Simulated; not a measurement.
# InP: a line through a two-coordinate scan, part 2 of 2

Aim: follow the energy of InP (P6_3mc, No. 186; 4 atoms in the cell) along one coordinate, shift of P3 along [0 0 1], with the other held at volume per atom at fixed shape = 23.99 Å³.

DFT PBE, scalar-relativistic, plane waves, PAW. The steps go on from the part before.

## 7. Point (0.05 Å, 23.99 Å³)

The input, input.yaml:

```yaml
crystal:
  lattice:
    - [4.0724959061, 0.0, 0.0]
    - [-2.036247953, 3.5268849115, 0.0]
    - [0.0, 0.0, 6.6806726383]
  atoms:
    - { symbol: In, position: [0.6666666667, 0.3333333333, 0.5000998319] }
    - { symbol: In, position: [0.3333333333, 0.6666666667, 9.98319e-05] }
    - { symbol: P, position: [0.6666666667, 0.3333333333, 0.882145003] }
    - { symbol: P, position: [0.3333333333, 0.6666666667, 0.382145003] }
basis:
  ecutwfc: 420
kpoints:
  mp_grid: { grid: [9, 9, 6] }
hamiltonian:
  xc: pbe
  pseudopotentials: { kind: paw, paw: { folder: soft_1 } }
scf:
  occupations: { method: gaussian, width: 0.05 }
output:
  forces: true
  stress: true
  eigenvalues: true
```

Started as:

```sh
$ dft run input.yaml --threads 1 --pin off --max-ram 2048MiB --backend cpu --events-out ev --progress --plain --runs-dir out
```

The program printed (excerpt; [...] marks lines left out):

```text
Warning: RAYON_NUM_THREADS=1 ignored (pool sized by the plan → 1); use --threads N
[...]
Pseudopotentials: kind: paw
Pseudopotential: In, paw, valence charge 13, recommended cutoff 420 eV (normal), <dir>
Pseudopotential: P, paw, valence charge 5, recommended cutoff 420 eV (normal), <dir>
Functional definition: PBE
[...]
Crystal: 4 atoms, lattice volume = 95.956 Å³
Basis set: ecut = 420 eV, 1859 PW (Γ), exchange–correlation on 60×60×90 points (8 copies of the dense FFT grid, shifted against one another)
Bands: 22, of which v1, the nominal top of the filled ones, is band 18 counted from 1 (17 counted from 0)
Symmetry: 12 space group operations
Space group: P63mc (ITA 186), of the structure as read, at distance tolerance 4.6e-5 Å
k-points: 48 of 486 (time reversal used)
[...]
SCF iter   1: F=—  HF=-12708.404033 eV  |F-HF|=—  |Δ(HF+E_count)|=         —  Δρ=3.70e-2  dr2=1.89e0  ethr=3.10e-3  ⟨swp⟩=7.6  Hψ=5956  notcnv=0
[...]
SCF iter   8: F=-12707.903481 eV  HF=-12707.903481 eV  |F-HF|=8.40e-9  |Δ(HF+E_count)|=   4.07e-7  Δρ=2.13e-6  dr2=5.30e-9  ethr=2.78e-10  ⟨swp⟩=8.2  Hψ=5172  notcnv=0
[...]
SCF converged after 8 iterations
Free energy (F): -12707.903481 eV
[...]
E sigma→0 (E₀):  -12707.903481 eV
Fermi energy:    8.225511 eV
[...]
--- Forces (eV/Å), atoms counted from 1 ---
  atom   1  In    -0.00000000    -0.00000000     0.43026750
  atom   2  In     0.00000000     0.00000000     0.43026750
  atom   3  P      0.00000000     0.00000000    -0.43027521
  atom   4  P     -0.00000000    -0.00000000    -0.43027521
[...]
--- Stress (GPa, compression-positive) ---
        8.327098       0.000000      -0.000000
        0.000000       8.327098       0.000000
        0.000000       0.000000       5.532781
  P = ⅓ Tr σ = 7.3957 GPa (73.957 kbar)
--- Band table (eV; the first three rows and the last of 48) ---
[... band rows left out ...]
[...]
```

Wall time 17 s (1 thread of Arm Neoverse N1, shared host); peak memory 0.34 GiB.

That is 57 meV/atom from the zero.

## 8. Changed: preconditioner kerker_dos, ecutwfc left out

input.yaml, as its differences from that of step 7:

```diff
@@ -10,4 +10,2 @@
     - { symbol: P, position: [0.3333333333, 0.6666666667, 0.382145003] }
-basis:
-  ecutwfc: 420
 kpoints:
@@ -19,5 +17,6 @@
   occupations: { method: gaussian, width: 0.05 }
+  mixing: { preconditioner: kerker_dos }
 output:
   forces: true
+  eigenvalues: true
   stress: true
-  eigenvalues: true
```

Started as:

```sh
$ dft run input.yaml --threads 1 --pin off --max-ram 2048MiB --backend cpu --events-out ev --progress --plain --runs-dir out
```

The program printed (excerpt; [...] marks lines left out):

```text
Warning: RAYON_NUM_THREADS=1 ignored (pool sized by the plan → 1); use --threads N
[...]
Pseudopotentials: kind: paw
Pseudopotential: In, paw, valence charge 13, recommended cutoff 420 eV (normal), <dir>
Pseudopotential: P, paw, valence charge 5, recommended cutoff 420 eV (normal), <dir>
Functional definition: PBE
[...]
Crystal: 4 atoms, lattice volume = 95.956 Å³
Basis set: ecut = 420 eV, 1859 PW (Γ), exchange–correlation on 60×60×90 points (8 copies of the dense FFT grid, shifted against one another)
Bands: 22, of which v1, the nominal top of the filled ones, is band 18 counted from 1 (17 counted from 0)
Symmetry: 12 space group operations
Space group: P63mc (ITA 186), of the structure as read, at distance tolerance 4.6e-5 Å
k-points: 48 of 486 (time reversal used)
[...]
SCF iter   1: F=—  HF=-12708.404033 eV  |F-HF|=—  |Δ(HF+E_count)|=         —  Δρ=3.70e-2  dr2=1.89e0  ethr=3.10e-3  ⟨swp⟩=7.6  Hψ=5956  notcnv=0
[...]
SCF iter   7: F=-12707.903481 eV  HF=-12707.903481 eV  |F-HF|=3.01e-8  |Δ(HF+E_count)|=   2.58e-7  Δρ=6.89e-6  dr2=5.31e-8  ethr=2.78e-10  ⟨swp⟩=9.4  Hψ=5964  notcnv=0
[...]
SCF converged after 7 iterations
Free energy (F): -12707.903481 eV
[...]
E sigma→0 (E₀):  -12707.903481 eV
Fermi energy:    8.225437 eV
[...]
--- Forces (eV/Å), atoms counted from 1 ---
  atom   1  In    -0.00000000    -0.00000000     0.43037121
  atom   2  In     0.00000000     0.00000000     0.43037121
  atom   3  P      0.00000000     0.00000000    -0.43030025
  atom   4  P     -0.00000000     0.00000000    -0.43030025
[...]
--- Stress (GPa, compression-positive) ---
        8.327349       0.000000       0.000000
       -0.000000       8.327349      -0.000000
        0.000000      -0.000000       5.532546
  P = ⅓ Tr σ = 7.3957 GPa (73.957 kbar)
--- Band table (eV; the first three rows and the last of 48) ---
[... band rows left out ...]
[...]
```

It took 16 s on 1 thread of Arm Neoverse N1, shared host; peak memory 0.34 GiB.

| run | ending | energy change | pressure (GPa) | gap (eV) | force (eV/Å) | cycles | time |
| --- | --- | --- | --- | --- | --- | --- | --- |
| step 7 | converged | 0 | 7.4 | 1.08 | 0.43 | 8 | 17 s |
| variant | converged | 0.0 meV/atom | 7.4 | 1.08 | 0.43 | 7 | 16 s |

Same state: the changed mixing leaves the energy within 0.5 meV/atom. Cost: 7 SCF cycles against 8.

## 9. Point (0.10 Å, 23.99 Å³)

input.yaml, as its differences from that of step 7:

```diff
@@ -8,4 +8,4 @@
     - { symbol: In, position: [0.3333333333, 0.6666666667, 9.98319e-05] }
-    - { symbol: P, position: [0.6666666667, 0.3333333333, 0.882145003] }
-    - { symbol: P, position: [0.3333333333, 0.6666666667, 0.382145003] }
+    - { symbol: P, position: [0.6666666667, 0.3333333333, 0.889388838] }
+    - { symbol: P, position: [0.3333333333, 0.6666666667, 0.389388838] }
 basis:
@@ -23 +23,5 @@
   eigenvalues: true
+  write_density: true
+  write_potential: true
+  elf: true
+  volumetric_format: npy
```

Started as:

```sh
$ dft run input.yaml --threads 1 --pin off --max-ram 2048MiB --backend cpu --events-out ev --progress --plain --runs-dir out
```

The program printed (excerpt; [...] marks lines left out):

```text
[...]
SCF converged after 8 iterations
Free energy (F): -12707.845198 eV
[...]
E sigma→0 (E₀):  -12707.845198 eV
Fermi energy:    8.273202 eV
[...]
--- Forces (eV/Å), atoms counted from 1 ---
  atom   1  In     0.00000000    -0.00000000     0.76237354
  atom   2  In    -0.00000000     0.00000000     0.76237354
  atom   3  P      0.00000000     0.00000000    -0.76237993
  atom   4  P     -0.00000000    -0.00000000    -0.76237993
[...]
--- Stress (GPa, compression-positive) ---
        9.389811       0.000000      -0.000000
        0.000000       9.389811      -0.000000
        0.000000       0.000000       4.076375
  P = ⅓ Tr σ = 7.6187 GPa (76.187 kbar)
--- Band table (eV; the first three rows and the last of 48) ---
  k-point 0: bands = ["-6.7873", "-6.6587", "-6.6587", "-6.6380", "-6.6380", "-6.6298", "-6.4880", "-6.4880", "-6.4464", "-6.4464", "-4.2071", "-2.3949", "1.9519", "6.5829", "6.5829", "7.6075", "7.6075", "7.7635", "8.7829", "8.8576", "11.6544", "11.6544"]
[...]
```

Wall time 23 s (1 thread of Arm Neoverse N1, shared host); peak memory 0.35 GiB.

Density in a lattice plane of the grid's cell (edges 4.07 and 6.68 Å, at 0.333 of the third edge), which holds In and P.

Values in e/Å³, 12 rows by 8 columns:
```
0.26 0.17 0.19 0.35 0.70 0.23 0.44 0.62
0.17 0.08 0.10 0.25 0.61 0.49 0.59 0.49
0.08 0.04 0.04 0.12 0.34 0.60 0.54 0.25
0.06 0.03 0.04 0.09 0.24 0.44 0.38 0.17
0.12 0.07 0.08 0.17 0.93 3.80 2.86 0.46
0.23 0.18 0.18 0.31 2.69 9.71 7.44 1.16
0.26 0.26 0.26 0.29 0.95 3.80 2.86 0.51
0.17 0.20 0.19 0.16 0.19 0.29 0.25 0.17
0.08 0.11 0.10 0.07 0.06 0.05 0.05 0.06
0.06 0.08 0.08 0.06 0.05 0.04 0.04 0.05
0.12 0.14 0.13 0.12 0.14 0.17 0.17 0.13
0.23 0.23 0.23 0.26 0.47 0.61 0.59 0.39
```
Columns run along the first of these edges and rows up along the second, over one cell in 8 and 12 even steps from the bottom left corner. Atoms in the plane (fractional): In at (0.67, 0.50), P at (0.67, 0.89).

ELF in the same plane.

Ten even steps from '0' (0.00) to '9' (0.89):
```
53223699622798
63224798100498
63124787300588
42112588888887
31001468999985
10000245666653
10000122222222
21112222211222
33443222000122
45665321000022
57777422000122
67777522222223
67776532222224
45665432222223
34443211000011
12322100000000
11221111111111
22222223444432
32222357777775
42222589878997
```
Columns run along the first of these edges and rows up along the second, over one cell in 14 and 20 even steps from the bottom left corner. Atoms in the plane (fractional): In at (0.67, 0.50), P at (0.67, 0.89).

Both are smooth fields of the valence electrons: close to the nuclei they are not physical.

The highest ELF values outside the cores: 0.89 on the P–In line, 0.8 Å from P.

That is 71 meV/atom from the zero.

## 10. Point (0.15 Å, 23.99 Å³)

input.yaml, as its differences from that of step 9:

```diff
@@ -8,4 +8,4 @@
     - { symbol: In, position: [0.3333333333, 0.6666666667, 9.98319e-05] }
-    - { symbol: P, position: [0.6666666667, 0.3333333333, 0.889388838] }
-    - { symbol: P, position: [0.3333333333, 0.6666666667, 0.389388838] }
+    - { symbol: P, position: [0.6666666667, 0.3333333333, 0.8966326729] }
+    - { symbol: P, position: [0.3333333333, 0.6666666667, 0.3966326729] }
 basis:
@@ -23,5 +23 @@
   eigenvalues: true
-  write_density: true
-  write_potential: true
-  elf: true
-  volumetric_format: npy
```

Started as:

```sh
$ dft run input.yaml --threads 1 --pin off --max-ram 2048MiB --backend cpu --events-out ev --progress --plain --runs-dir out
```

The program printed (excerpt; [...] marks lines left out):

```text
[...]
SCF converged after 8 iterations
Free energy (F): -12707.758071 eV
[...]
E sigma→0 (E₀):  -12707.758071 eV
Fermi energy:    8.297925 eV
[...]
--- Forces (eV/Å), atoms counted from 1 ---
  atom   1  In     0.00000000    -0.00000000     1.02725059
  atom   2  In     0.00000000     0.00000000     1.02725059
  atom   3  P      0.00000000     0.00000000    -1.02726268
  atom   4  P     -0.00000000    -0.00000000    -1.02726268
[...]
--- Stress (GPa, compression-positive) ---
       10.439639      -0.000000       0.000000
        0.000000      10.439639      -0.000000
        0.000000       0.000000       2.907919
  P = ⅓ Tr σ = 7.9291 GPa (79.291 kbar)
--- Band table (eV; the first three rows and the last of 48) ---
  k-point 0: bands = ["-6.8051", "-6.6833", "-6.6833", "-6.6651", "-6.6651", "-6.6471", "-6.5026", "-6.5026", "-6.4609", "-6.4609", "-4.2016", "-2.4350", "2.0931", "6.5771", "6.5771", "7.5617", "7.5617", "7.8254", "8.7704", "8.8042", "11.6560", "11.6560"]
[...]
```

Run time: 18 s. Hardware: 1 thread of Arm Neoverse N1, shared host; peak memory 0.34 GiB.

Energy on the map's scale: 93 meV/atom.

## 11. Results

This closing draws on all 2 parts.

| shift of P3 along [0 0 1], its symmetry partners moved as symmetry demands (measured in the relaxed cell) (Å) | step | energy (meV/atom) | slope (meV/atom per Å) | pressure (GPa) | band gap on the k-mesh (eV) | largest force on an atom (eV/Å) |
| --- | --- | --- | --- | --- | --- | --- |
| −0.15 | 3 | 107 | −825 | 7.89 | 0.901 | 1.70 |
| −0.10 | 4 | 74 | −500 | 7.50 | 0.947 | 1.03 |
| −0.05 | 5 | 56 | −223 | 7.31 | 0.998 | 0.46 |
| 0.00 | 6 | 51 | 12 | 7.28 | 1.053 | 0.03 |
| 0.05 | 7 | 57 | 208 | 7.40 | 1.081 | 0.43 |
| 0.10 | 9 | 71 | 369 | 7.62 | 1.019 | 0.76 |
| 0.15 | 10 | 93 | 497 | 7.93 | 0.945 | 1.03 |

Energies count from the relaxed crystal. Slopes come from the forces (and the stress, where the cell changes), not from differences of energies.

```
                                                                          run       outcome
step 8, run with preconditioner kerker_dos, ecutwfc left out (against step 7)  0.0 meV/atom
```

In words: Along the line the energy is lowest at 0.00 Å, 51 meV/atom from the zero. A fit to energies and slopes at the lowest point and its two neighbours puts the minimum at −0.003 Å, with a curvature of about 4300 meV/atom per Å². The highest point computed, at −0.15 Å, lies 56 meV/atom above the lowest. This is one cut through a surface in two coordinates; the map's lowest point lies off it. 

The gaps are Kohn-Sham values of a semilocal functional, not quasiparticle or optical gaps. Such gaps usually fall short of the measured ones.
